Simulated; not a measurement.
# Ni3Ge: how settings move the results

The task, for Ni3Ge: test the k-point mesh shifted by half a step.

Method: DFT PBEsol, scalar-relativistic, plane waves, PAW.

1 further run of the same task is left out (for a known fault of the program).

### Step 1. Starting point

Symmetry: Pm-3m, No. 221, cubic system. Conventional cell: a = 3.530 Å, b = 3.530 Å, c = 3.530 Å, α = 90.00°, β = 90.00°, γ = 90.00°. Ni (site symmetry 4/mmm) has 8 Ni at 2.50 Å and 4 Ge at 2.50 Å as nearest neighbours. Ge (site symmetry m-3m) is surrounded by 12 Ni at 2.50 Å.

Coordinates:

```
Ni Ge
1.0
     3.53033    0.00000    0.00000
     0.00000    3.53033    0.00000
     0.00000    0.00000    3.53033
Ni Ge
3 1
Direct
  0.50000 0.00000 0.50000
  0.00000 0.50000 0.50000
  0.50000 0.50000 0.00000
  0.00000 0.00000 0.00000
```

The structure comes from the Materials Project (structure only); it is used as listed.

### Step 2. The base run, which the others are set against

input.yaml

```yaml
crystal:
  lattice:
    - [3.5303341067, 0.0, 0.0]
    - [0.0, 3.5303341067, 0.0]
    - [0.0, 0.0, 3.5303341067]
  atoms:
    - { symbol: Ni, position: [0.5, 0.0, 0.5] }
    - { symbol: Ni, position: [0.0, 0.5, 0.5] }
    - { symbol: Ni, position: [0.5, 0.5, 0.0] }
    - { symbol: Ge, position: [0.0, 0.0, 0.0] }
basis:
  ecutwfc: 420
kpoints:
  mp_grid: { grid: [12, 12, 12] }
hamiltonian:
  xc: pbesol
scf:
  occupations: { method: gaussian, width: 0.1 }
output:
  forces: true
  stress: true
  eigenvalues: true
  populations: true
```

Its results, from an earlier run: -5417.4469 eV/atom at zero smearing, pressure -0.99 GPa, largest force 0.000 eV/Å, no gap on the mesh, in 7 SCF cycles and 13 s.

### Step 3. K-point mesh shifted by half a step: 6×6×6

Changes to input.yaml since step 2:

```diff
@@ -13,3 +13,3 @@
 kpoints:
-  mp_grid: { grid: [12, 12, 12] }
+  mp_grid: { grid: [6, 6, 6], shift: [0.5, 0.5, 0.5] }
 hamiltonian:
@@ -22,2 +22 @@
   eigenvalues: true
-  populations: true
```

On the command line:

```
$ dft run input.yaml --threads 1 --pin off --max-ram 2560MiB --backend cpu --events-out ev --progress --plain --runs-dir out
```

The program printed, cut to the lines that bear on the results:

```text
Warning: RAYON_NUM_THREADS=1 ignored (pool sized by the plan → 1); use --threads N
[...]
Pseudopotentials: kind: paw
Pseudopotential: Ni, paw, valence charge 18, recommended cutoff 420 eV (normal), Ni.paw
Pseudopotential: Ge, paw, valence charge 14, recommended cutoff 420 eV (normal), Ge.paw
Functional definition: PBEsol
[...]
Crystal: 4 atoms, lattice volume = 43.999 Å³
Basis set: ecut = 420 eV, 847 PW (Γ), exchange–correlation on 48×48×48 points (8 copies of the dense FFT grid, shifted against one another)
Bands: 41, of which v1, the nominal top of the filled ones, is band 34 counted from 1 (33 counted from 0)
Symmetry: 48 space group operations
Space group: Pm-3m (ITA 221), of the structure as read, at distance tolerance 3.5e-5 Å
k-points: 10 of 216
[...]
SCF iter   1: F=—  HF=-21669.814724 eV  |F-HF|=—  |Δ(HF+E_count)|=         —  Δρ=2.07e-2  dr2=9.91e-2  ethr=1.77e-3  ⟨swp⟩=5.4  Hψ=1314  notcnv=0  defer=4
[...]
SCF iter   7: F=-21669.795489 eV  HF=-21669.795489 eV  |F-HF|=2.16e-8  |Δ(HF+E_count)|=   2.11e-8  Δρ=5.66e-6  dr2=1.61e-8  ethr=1.47e-10  ⟨swp⟩=5.9  Hψ=1648  notcnv=0
[...]
SCF converged after 7 iterations
Free energy (F): -21669.795489 eV
[...]
E sigma→0 (E₀):  -21669.788631 eV
Entropy (-TS):   -0.013715 eV (-3.429 meV/atom)
Fermi energy:    18.523721 eV
[...]
--- Forces (eV/Å), atoms counted from 1 ---
  atom   1  Ni     0.00000000    -0.00000000    -0.00000000
  atom   2  Ni     0.00000000    -0.00000000    -0.00000000
  atom   3  Ni     0.00000000    -0.00000000    -0.00000000
  atom   4  Ge     0.00000000     0.00000000     0.00000000
[...]
--- Stress (GPa, compression-positive) ---
       -1.008813      -0.000000      -0.000000
       -0.000000      -1.008813       0.000000
        0.000000       0.000000      -1.008813
  P = ⅓ Tr σ = -1.0088 GPa (-10.088 kbar)
--- Band table (eV; the first three rows and the last of 10) ---
[...]
```

It took 2.3 s on 1 thread of Intel Xeon Platinum 8259CL at 2.50GHz (Skylake/Cascade Lake), shared host; peak memory 0.36 GiB.

Read-out: -5417.4472 eV/atom at zero smearing, pressure -1.01 GPa and no gap on the mesh.

### Step 4. K-point mesh shifted by half a step: 8×8×8

Changes to input.yaml since step 3:

```diff
@@ -13,3 +13,3 @@
 kpoints:
-  mp_grid: { grid: [6, 6, 6], shift: [0.5, 0.5, 0.5] }
+  mp_grid: { grid: [8, 8, 8], shift: [0.5, 0.5, 0.5] }
 hamiltonian:
```

On the command line:

```
$ dft run input.yaml --threads 1 --pin off --max-ram 2560MiB --backend cpu --events-out ev --progress --plain --runs-dir out
```

The program printed, cut to the lines that bear on the results:

```text
Warning: RAYON_NUM_THREADS=1 ignored (pool sized by the plan → 1); use --threads N
[...]
[... 4 set-up lines as earlier in the session ...]
[...]
Crystal: 4 atoms, lattice volume = 43.999 Å³
Basis set: ecut = 420 eV, 847 PW (Γ), exchange–correlation on 48×48×48 points (8 copies of the dense FFT grid, shifted against one another)
Bands: 41, of which v1, the nominal top of the filled ones, is band 34 counted from 1 (33 counted from 0)
[... 2 set-up lines as earlier in the session ...]
k-points: 20 of 512
[...]
SCF iter   1: F=—  HF=-21669.811502 eV  |F-HF|=—  |Δ(HF+E_count)|=         —  Δρ=2.01e-2  dr2=9.14e-2  ethr=1.77e-3  ⟨swp⟩=5.5  Hψ=2640  notcnv=0  defer=7
[...]
SCF iter   7: F=-21669.793186 eV  HF=-21669.793186 eV  |F-HF|=1.11e-7  |Δ(HF+E_count)|=   2.09e-7  Δρ=1.42e-5  dr2=9.60e-8  ethr=1.47e-10  ⟨swp⟩=7.7  Hψ=4022  notcnv=0
[...]
SCF converged after 7 iterations
Free energy (F): -21669.793186 eV
[...]
E sigma→0 (E₀):  -21669.788056 eV
Entropy (-TS):   -0.010259 eV (-2.565 meV/atom)
Fermi energy:    18.567151 eV
[...]
--- Forces (eV/Å), atoms counted from 1 ---
  atom   1  Ni    -0.00000000    -0.00000000    -0.00000000
  atom   2  Ni     0.00000000    -0.00000000     0.00000000
  atom   3  Ni     0.00000000    -0.00000000     0.00000000
  atom   4  Ge    -0.00000000     0.00000000     0.00000000
[...]
--- Stress (GPa, compression-positive) ---
       -0.985107      -0.000000       0.000000
       -0.000000      -0.985107       0.000000
        0.000000       0.000000      -0.985107
  P = ⅓ Tr σ = -0.9851 GPa (-9.851 kbar)
--- Band table (eV; the first three rows and the last of 20) ---
[...]
```

It took 3.2 s on 1 thread of Intel Xeon Platinum 8259CL at 2.50GHz (Skylake/Cascade Lake), shared host; peak memory 0.39 GiB.

Result: -5417.4470 eV/atom at zero smearing, pressure -0.99 GPa and no gap on the mesh.

### Step 5. K-point mesh shifted by half a step set to 10×10×10

Changes to input.yaml since step 4:

```diff
@@ -13,3 +13,3 @@
 kpoints:
-  mp_grid: { grid: [8, 8, 8], shift: [0.5, 0.5, 0.5] }
+  mp_grid: { grid: [10, 10, 10], shift: [0.5, 0.5, 0.5] }
 hamiltonian:
```

On the command line:

```
$ dft run input.yaml --threads 1 --pin off --max-ram 2560MiB --backend cpu --events-out ev --progress --plain --runs-dir out
```

The program printed, cut to the lines that bear on the results:

```text
Warning: RAYON_NUM_THREADS=1 ignored (pool sized by the plan → 1); use --threads N
[...]
[... 4 set-up lines as earlier in the session ...]
[...]
Crystal: 4 atoms, lattice volume = 43.999 Å³
Basis set: ecut = 420 eV, 847 PW (Γ), exchange–correlation on 48×48×48 points (8 copies of the dense FFT grid, shifted against one another)
Bands: 41, of which v1, the nominal top of the filled ones, is band 34 counted from 1 (33 counted from 0)
[... 2 set-up lines as earlier in the session ...]
k-points: 35 of 1000
[...]
SCF iter   1: F=—  HF=-21669.810760 eV  |F-HF|=—  |Δ(HF+E_count)|=         —  Δρ=2.01e-2  dr2=9.19e-2  ethr=1.77e-3  ⟨swp⟩=5.5  Hψ=4598  notcnv=0  defer=13
[...]
SCF iter   7: F=-21669.792485 eV  HF=-21669.792485 eV  |F-HF|=1.10e-7  |Δ(HF+E_count)|=   1.92e-7  Δρ=1.38e-5  dr2=9.36e-8  ethr=1.47e-10  ⟨swp⟩=7.7  Hψ=7120  notcnv=0
[...]
SCF converged after 7 iterations
Free energy (F): -21669.792485 eV
[...]
E sigma→0 (E₀):  -21669.787417 eV
Entropy (-TS):   -0.010138 eV (-2.534 meV/atom)
Fermi energy:    18.560518 eV
[...]
--- Forces (eV/Å), atoms counted from 1 ---
  atom   1  Ni    -0.00000000    -0.00000000    -0.00000000
  atom   2  Ni     0.00000000     0.00000000     0.00000000
  atom   3  Ni     0.00000000    -0.00000000     0.00000000
  atom   4  Ge    -0.00000000     0.00000000     0.00000000
[...]
--- Stress (GPa, compression-positive) ---
       -0.989100      -0.000000       0.000000
        0.000000      -0.989100       0.000000
        0.000000       0.000000      -0.989100
  P = ⅓ Tr σ = -0.9891 GPa (-9.891 kbar)
--- Band table (eV; the first three rows and the last of 35) ---
[...]
```

It took 4.3 s on 1 thread of Intel Xeon Platinum 8259CL at 2.50GHz (Skylake/Cascade Lake), shared host; peak memory 0.41 GiB.

Read-out: -5417.4469 eV/atom at zero smearing, pressure -0.99 GPa and no gap on the mesh.

### Step 6. Summary: the k-point mesh shifted by half a step

Energies are per atom, extrapolated to zero smearing, and count from the base run (12×12×12 mesh through Γ, Gaussian smearing of 0.1 eV). Pressure is positive in compression.

| shifted mesh | ΔE (meV/atom) | pressure (GPa) | irreducible points | SCF cycles | CPU time |
| --- | --- | --- | --- | --- | --- |
| 6×6×6 | -0.27 | -1.01 | 10 | 7 | 2.3 s |
| 8×8×8 | -0.13 | -0.99 | 20 | 7 | 3.1 s |
| 10×10×10 | 0.03 | -0.99 | 35 | 7 | 4.3 s |

CPU times come from a shared host, so they are rough.

### Step 7. Outcome

```
                                                 quantity                    value
largest energy shift, k-point mesh shifted by half a step  -0.27 meV/atom at 6×6×6
```

**Reading.** The densest shifted mesh lands 0.03 meV/atom from the base run. Spin polarisation is off in the runs that give these values; a magnetic solution could lie lower.
